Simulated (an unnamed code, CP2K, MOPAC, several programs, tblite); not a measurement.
# Many methods on one cell: Cs2PdCl4 (P4/mmm)

A 7-atom cell of Cs2PdCl4 started from a crystallographic database, relaxed with r2SCAN in the unnamed code, was computed with several methods. It is tetragonal, P4/mmm (No. 123); a = 7.515 Å, c = 4.657 Å in the conventional setting, 37.57 Å³ an atom. Around Cs lie 8 Cl at 3.55 Å; around Pd lie 4 Cl at 2.32 Å; around Cl lie 1 Pd at 2.32 Å and 4 Cs at 3.55 Å. The values are computed, spin-unpolarised, and not measurements.

```
Cs Pd Cl
1.0
     7.51537    0.00000    0.00000
     0.00000    7.51537    0.00000
     0.00000    0.00000    4.65675
Cs Pd Cl
2 1 4
Direct
  0.00000 0.50000 0.50000
  0.50000 0.00000 0.50000
  0.00000 0.00000 0.00000
  0.21856 0.21856 0.00000
  0.78144 0.21856 0.00000
  0.78144 0.78144 0.00000
  0.21856 0.78144 0.00000
```

Gaps and times are for a single point on this cell; volume and bulk modulus come from each method's own relaxation or energy curve at fixed shape, which is too stiff where a cell has free coordinates or axes. Times are rough, from shared hosts (Arm Neoverse V2), and each method has its own mesh and cell size. A double dagger marks a value from a curve with shape and coordinates held. GFN1-xTB (tblite): levels, charges or heat of formation failed a check of plausibility, so no values are given. The energy curve of PM7 (MOPAC) is jagged, so its SCF state, and with it the gap, is in doubt. PM6 (MOPAC), PM7 (MOPAC), GFN1-xTB (tblite), GFN2-xTB (tblite) treat a cluster of cells at its zone centre, which samples few k points: where these miss a band edge, the gap comes out too large for that reason alone. Gaps from k meshes are read at a limited set of points (mesh, symmetry points, PBE's band edges), so each method's own least gap may be somewhat smaller. xTB and the PM methods were fitted mostly to molecules, and can miss a solid's gap by electronvolts. Minimal bases can be far off for gaps. d marks a direct gap, i an indirect one (no mark: not told apart), a dash a value that wasn't computed or didn't pass its checks.

```csv
method,kind,gap (eV),own volume (Å³/atom),bulk modulus (GPa),atoms computed,processor time
GFN1-xTB (tblite),tight binding,–,–,–,56,–
"light PBE (260 eV, its own mesh)",light plane-wave,1.70 d,–,–,7,3.5 s
GFN2-xTB (tblite),tight binding,1.87,–,–,56,–
PM7 (MOPAC),semi-empirical,2.03,–,–,56,–
PM6 (MOPAC),semi-empirical,6.74,–,–,56,–
PBE/SZV (CP2K),small basis,1.96 i,–,–,7,–
PBE,semilocal,1.72 d,39.37,22‡,7,20 s
PBE/DZVP (CP2K),small basis,1.60 d,39.00‡,23‡,7,–
r2SCAN,semilocal,2.01 d,37.57,26‡,7,49 s
```


Volumes against r2SCAN's: PBE +4.8 %.

Runs without a result: GLLB-SC (GPAW) (single point).

Spin-orbit coupling is left out.
